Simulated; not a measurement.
# C₂H₈AlClS: single points with varied inputs, part 2 of 2

Gaussian basis; the settings change from run to run. The steps go on from the part before.

## 7. wB97X-V/6-31++G**

Options: charge +1, multiplicity 2, coordinates scaled by 1.25.

in.yaml

```yaml
crystal:
  periodic: [false, false, false]
  atoms:
    - {symbol: C, position_ang: [-2.021688, -0.754082, -0.544623]}
    - {symbol: Al, position_ang: [0.155692, 0.353819, -0.652455]}
    - {symbol: C, position_ang: [2.272065, -0.862338, -0.673677]}
    - {symbol: S, position_ang: [0.312437, 1.697528, 2.257818]}
    - {symbol: Cl, position_ang: [0.156339, 2.745560, -1.875857]}
    - {symbol: H, position_ang: [-2.046194, -1.761418, 0.381767]}
    - {symbol: H, position_ang: [-3.037205, 0.114145, -0.254007]}
    - {symbol: H, position_ang: [-2.323259, -1.321957, -1.753513]}
    - {symbol: H, position_ang: [2.465322, -1.461255, -1.889501]}
    - {symbol: H, position_ang: [2.309082, -1.855793, 0.267012]}
    - {symbol: H, position_ang: [3.341654, -0.038500, -0.460562]}
    - {symbol: H, position_ang: [-1.096274, 2.588122, 2.051318]}
    - {symbol: H, position_ang: [-0.462472, 0.512918, 3.164780]}
basis:
  gaussian: {orbitals: "6-31++G**"}
total_charge: 1
magnetization: {spin_polarized: true, initial_magnetization: 1}
hamiltonian: {xc: {name: wB97X-V}}
output: {forces: true}
```

Started as:

```bash
$ dft run in.yaml --threads 4 --pin off --events-out ev --progress --plain --max-ram 10444MiB
```

The log of the run (excerpt; [...] marks lines left out):

```text
Functional definition: wB97X-V
  name "wB97X-V"
  cite "Mardirossian & Head-Gordon, Phys. Chem. Chem. Phys. 16, 9904 (2014) doi:10.1039/C3CP54374A"
  cite "Becke, J. Chem. Phys. 107, 8554 (1997) doi:10.1063/1.475007"
  cite "Vydrov & Van Voorhis, J. Chem. Phys. 133, 244103 (2010) doi:10.1063/1.3521275"
[...]
      + integral(e_c_pw_opposite_spin*poly(b97_u_opposite, cos0, cos1)) + vv10(b, c)
1370 factors; integrals over basis functions are off by at most 6.4e-4 eV
398 factors; integrals over basis functions are off by at most 2.2e-5 eV
[...]
mean field -32136.73852613 eV, -1181.0033577716 hartree, gradient 4.7e-5 eV, S^2 0.842389; 6 other end points of the search recorded, 0 dependent functions left out
[...]
reference -32136.73852137 eV, -1181.0033575966 hartree; 33, 32 occupied and 122, 123 virtual orbitals, 1370 factors
Total energy: -32136.73852137 eV, -1181.0033575966 hartree
[...]
Atom 3 at     0.312437     1.697528     2.257818 Å, force    -5.468206    -1.155767     0.846989 eV/Å
Atom 4 at     0.156339     2.745560    -1.875857 Å, force    -0.015588    -3.153150     1.633476 eV/Å
Atom 5 at    -2.046194    -1.761418     0.381767 Å, force     0.516945     3.539766    -3.037376 eV/Å
Atom 6 at    -3.037205     0.114145    -0.254007 Å, force     3.866655    -2.460145    -0.927515 eV/Å
Atom 7 at    -2.323259    -1.321957    -1.753513 Å, force     1.461847     2.087761     3.914940 eV/Å
Atom 8 at     2.465322    -1.461255    -1.889501 Å, force    -1.104685     2.216221     3.960546 eV/Å
Atom 9 at     2.309082    -1.855793     0.267012 Å, force    -0.556927     3.518903    -3.055786 eV/Å
Atom 10 at     3.341654    -0.038500    -0.460562 Å, force    -4.028907    -2.271740    -0.640587 eV/Å
Atom 11 at    -1.096274     2.588122     2.051318 Å, force     3.529178    -2.242480     0.537830 eV/Å
Atom 12 at    -0.462472     0.512918     3.164780 Å, force     1.896925     3.008533    -2.264917 eV/Å
Dipole moment:    -0.293532    -1.782841     0.620518 e Å
```

Wall time 28 s (4 threads of Arm Neoverse V1, shared host); peak memory 0.87 GiB.

Largest force 5.653 eV/Å, ⟨S²⟩ 0.842.

## 8. revPBE0/def2-TZVPD

Set apart from the defaults: atoms shaken by 0.15 Å, D4 dispersion, high accuracy.

in.yaml

```yaml
crystal:
  periodic: [false, false, false]
  atoms:
    - {symbol: C, position_ang: [-1.614225, -0.460248, -0.365047]}
    - {symbol: Al, position_ang: [0.135309, 0.164032, -0.475711]}
    - {symbol: C, position_ang: [1.894392, -0.674821, -1.068162]}
    - {symbol: S, position_ang: [0.188036, 1.328959, 1.658061]}
    - {symbol: Cl, position_ang: [0.113182, 2.278548, -1.352754]}
    - {symbol: H, position_ang: [-1.799642, -1.223673, 0.416269]}
    - {symbol: H, position_ang: [-2.483470, 0.068014, -0.083292]}
    - {symbol: H, position_ang: [-1.702717, -1.102501, -1.228732]}
    - {symbol: H, position_ang: [1.994354, -1.302100, -1.661303]}
    - {symbol: H, position_ang: [1.865389, -1.392242, 0.351233]}
    - {symbol: H, position_ang: [2.758111, -0.059697, -0.112809]}
    - {symbol: H, position_ang: [-1.262097, 2.063153, 1.752949]}
    - {symbol: H, position_ang: [-0.359501, 0.372421, 2.539180]}
basis:
  gaussian: {orbitals: def2-TZVPD}
hamiltonian: {xc: {name: revPBE0}, dispersion: d4}
accuracy: high
```

Same command.

The log of the run (excerpt; [...] marks lines left out):

```text
Functional definition: revPBE0
  name "revPBE0"
  cite "Zhang & Yang, Phys. Rev. Lett. 80, 890 (1998) doi:10.1103/PhysRevLett.80.890"
  cite "Adamo & Barone, J. Chem. Phys. 110, 6158 (1999) doi:10.1063/1.478522"
  cite "Perdew, Burke & Ernzerhof, Phys. Rev. Lett. 77, 3865 (1996) doi:10.1103/PhysRevLett.77.3865"
[...]
4720 factors; integrals over basis functions are off by at most 3.9e-9 eV
[...]
mean field -32151.68488841 eV, -1181.5526264543 hartree, gradient 6.0e-8 eV, S^2 0.000000; 0 other end points of the search recorded, 0 dependent functions left out
reference -32151.68489496 eV, -1181.5526266949 hartree; 33, 33 occupied and 248, 248 virtual orbitals, 4720 factors
Total energy: -32152.45410036 eV, -1181.5808944720 hartree
```

It took 25 s on 4 threads of Arm Neoverse V1, shared host; peak memory 2.5 GiB.

## 9. CAM-B3LYP/def2-TZVPP

Set apart from the defaults: a grid of angular degree 11, a point charge of 2.00 e beside it, D4 dispersion, high accuracy.

in.yaml

```yaml
crystal:
  periodic: [false, false, false]
  atoms:
    - {symbol: C, position_ang: [-1.617350, -0.603266, -0.435699]}
    - {symbol: Al, position_ang: [0.124554, 0.283056, -0.521964]}
    - {symbol: C, position_ang: [1.817652, -0.689870, -0.538942]}
    - {symbol: S, position_ang: [0.249950, 1.358022, 1.806255]}
    - {symbol: Cl, position_ang: [0.125071, 2.196448, -1.500686]}
    - {symbol: H, position_ang: [-1.636955, -1.409134, 0.305414]}
    - {symbol: H, position_ang: [-2.429764, 0.091316, -0.203206]}
    - {symbol: H, position_ang: [-1.858607, -1.057565, -1.402810]}
    - {symbol: H, position_ang: [1.972258, -1.169004, -1.511601]}
    - {symbol: H, position_ang: [1.847265, -1.484634, 0.213609]}
    - {symbol: H, position_ang: [2.673323, -0.030800, -0.368450]}
    - {symbol: H, position_ang: [-0.877019, 2.070497, 1.641054]}
    - {symbol: H, position_ang: [-0.369977, 0.410335, 2.531824]}
basis:
  gaussian: {orbitals: def2-TZVPP, final_grid: {core_spheres: 5, valence_spheres: 4, degree: 11}, point_charges: [{charge: 2.00, position_ang: [6.808, -0.027, 0.108]}]}
hamiltonian: {xc: {name: CAM-B3LYP}, dispersion: d4}
accuracy: high
output: {forces: true}
```

The command is unchanged.

The log of the run (excerpt; [...] marks lines left out):

```text
Functional definition: CAM-B3LYP
  name "CAM-B3LYP"
  cite "Yanai, Tew & Handy, Chem. Phys. Lett. 393, 51 (2004) doi:10.1016/j.cplett.2004.06.011"
  cite "Iikura, Tsuneda, Yanai & Hirao, J. Chem. Phys. 115, 3540 (2001) doi:10.1063/1.1383587"
  cite "Becke, Phys. Rev. A 38, 3098 (1988) doi:10.1103/PhysRevA.38.3098"
  cite "Lee, Yang & Parr, Phys. Rev. B 37, 785 (1988) doi:10.1103/PhysRevB.37.785"
  cite "Vosko, Wilk & Nusair, Can. J. Phys. 58, 1200 (1980) doi:10.1139/p80-159"
[...]
  # Exact exchange under (alpha + beta erf(omega r))/r, Becke's under what is left of 1/r.
[...]
5259 factors; integrals over basis functions are off by at most 5.0e-8 eV
738 factors; integrals over basis functions are off by at most 2.2e-9 eV
[...]
Atom 3 at     0.249950     1.358022     1.806255 Å, force    -0.220971    -0.075238     0.076997 eV/Å
Atom 4 at     0.125071     2.196448    -1.500686 Å, force     0.239348    -0.149850     0.099538 eV/Å
Atom 5 at    -1.636955    -1.409134     0.305414 Å, force    -0.015554     0.122721    -0.081466 eV/Å
Atom 6 at    -2.429764     0.091316    -0.203206 Å, force     0.083145    -0.033956    -0.089006 eV/Å
Atom 7 at    -1.858607    -1.057565    -1.402810 Å, force    -0.000908     0.074016     0.067730 eV/Å
Atom 8 at     1.972258    -1.169004    -1.511601 Å, force    -0.084199     0.031835     0.048501 eV/Å
Atom 9 at     1.847265    -1.484634     0.213609 Å, force    -0.080789     0.109487    -0.049295 eV/Å
Atom 10 at     2.673323    -0.030800    -0.368450 Å, force     0.105712     0.232457     0.004817 eV/Å
Atom 11 at    -0.877019     2.070497     1.641054 Å, force     0.119022    -0.008508    -0.022029 eV/Å
Atom 12 at    -0.369977     0.410335     2.531824 Å, force     0.051182     0.062063    -0.004850 eV/Å
Dipole moment:    -0.758138    -0.139613     0.820656 e Å
```

Wall time 27 s (4 threads of Arm Neoverse V1, shared host); peak memory 3.1 GiB.

Largest force 0.867 eV/Å, dipole 5.41 D.

## 10. wB97X-V/def2-SVP

This run has unrestricted orbitals, finite nuclei, a point charge of 0.50 e beside it.

in.yaml, as its differences from that of step 9:

```diff
@@ -17,5 +17,5 @@
 basis:
-  gaussian: {orbitals: def2-TZVPP, final_grid: {core_spheres: 5, valence_spheres: 4, degree: 11}, point_charges: [{charge: 2.00, position_ang: [6.808, -0.027, 0.108]}]}
-hamiltonian: {xc: {name: CAM-B3LYP}, dispersion: d4}
-accuracy: high
+  gaussian: {orbitals: def2-SVP, nuclear_model: gaussian, point_charges: [{charge: 0.50, position_ang: [6.266, 0.408, 0.367]}]}
+magnetization: {spin_polarized: true, initial_magnetization: 0}
+hamiltonian: {xc: {name: wB97X-V}}
 output: {forces: true}
```

Same command.

The log of the run (excerpt; [...] marks lines left out):

```text
Functional definition: wB97X-V
  name "wB97X-V"
  cite "Mardirossian & Head-Gordon, Phys. Chem. Chem. Phys. 16, 9904 (2014) doi:10.1039/C3CP54374A"
  cite "Becke, J. Chem. Phys. 107, 8554 (1997) doi:10.1063/1.475007"
  cite "Vydrov & Van Voorhis, J. Chem. Phys. 133, 244103 (2010) doi:10.1063/1.3521275"
[...]
      + integral(e_c_pw_opposite_spin*poly(b97_u_opposite, cos0, cos1)) + vv10(b, c)
1189 factors; integrals over basis functions are off by at most 1.2e-3 eV
368 factors; integrals over basis functions are off by at most 8.7e-6 eV
[...]
mean field -32146.32128240 eV, -1181.3555175692 hartree, gradient 4.1e-5 eV, S^2 0.000000; 0 other end points of the search recorded, 0 dependent functions left out
[...]
reference -32146.32128046 eV, -1181.3555174979 hartree; 33, 33 occupied and 89, 89 virtual orbitals, 1189 factors
Total energy: -32146.32128046 eV, -1181.3555174979 hartree
[...]
Atom 3 at     0.249950     1.358022     1.806255 Å, force     0.082478    -0.009515     0.034597 eV/Å
Atom 4 at     0.125071     2.196448    -1.500686 Å, force     0.060133     0.011057    -0.007281 eV/Å
Atom 5 at    -1.636955    -1.409134     0.305414 Å, force    -0.042758    -0.276806     0.229458 eV/Å
Atom 6 at    -2.429764     0.091316    -0.203206 Å, force    -0.268817     0.219859     0.067474 eV/Å
Atom 7 at    -1.858607    -1.057565    -1.402810 Å, force    -0.077738    -0.141360    -0.293108 eV/Å
Atom 8 at     1.972258    -1.169004    -1.511601 Å, force     0.038791    -0.154061    -0.306760 eV/Å
Atom 9 at     1.847265    -1.484634     0.213609 Å, force     0.010692    -0.270277     0.242178 eV/Å
Atom 10 at     2.673323    -0.030800    -0.368450 Å, force     0.303283     0.260137     0.059863 eV/Å
Atom 11 at    -0.877019     2.070497     1.641054 Å, force    -0.093639     0.143625    -0.020344 eV/Å
Atom 12 at    -0.369977     0.410335     2.531824 Å, force    -0.032158    -0.112240     0.108612 eV/Å
Dipole moment:    -0.370377    -0.181244     0.864658 e Å
```

Wall time 11 s (4 threads of Arm Neoverse V1, shared host); peak memory 0.64 GiB.

Largest force 0.414 eV/Å, dipole 4.60 D, ⟨S²⟩ 0.000.

## 11. The runs in one table

| level | charge | multiplicity | geometry | functions | energy (eV) | time |
| --- | --- | --- | --- | --- | --- | --- |
| wB97M-V/pcseg-2 | 0 | 1 | relaxed | 274 | -32161.248 | 11 s |
| rPW86-PBE/aug-pcseg-2 | -1 | 2 | relaxed | 426 | -32197.987 | 22 s |
| BCCD(T)/def2-mTZVPP | 0 | 1 | relaxed | 154 | -32116.683 | 24 s |
| SPW92/ANO-RCC-VTZP | -1 | 2 | relaxed | 274 | -32116.923 | 13 s |
| wB97X-V/def2-TZVP | 0 | 1 | relaxed | 221 | -32159.073 | 11 s |
| wB97X-V/6-31++G** | 1 | 2 | scaled | 155 | -32136.739 | 28 s |
| revPBE0/def2-TZVPD | 0 | 1 | shaken | 281 | -32152.454 | 25 s |
| CAM-B3LYP/def2-TZVPP | 0 | 1 | relaxed, point charge | 300 | -32164.409 | 27 s |
| wB97X-V/def2-SVP | 0 | 1 | relaxed, point charge | 122 | -32146.321 | 11 s |

## 12. Outcome

This closing draws on all 2 parts.

| quantity | value |
| --- | --- |
| runs | 9 |
| quickest | wB97X-V/def2-SVP, 11 s |
| slowest | wB97X-V/6-31++G**, 28 s |
| spread of total energies, same state and geometry | 44.6 eV |

Run time spans a factor of 3, from wB97X-V/def2-SVP to wB97X-V/6-31++G**. The jobs differ in tasks and options as well as level. At the PBE0-D4/def2-TZVP geometry and in the same state, runs without warnings or point charges leave forces up to 0.15 eV/Å (wB97X-V/def2-TZVP).
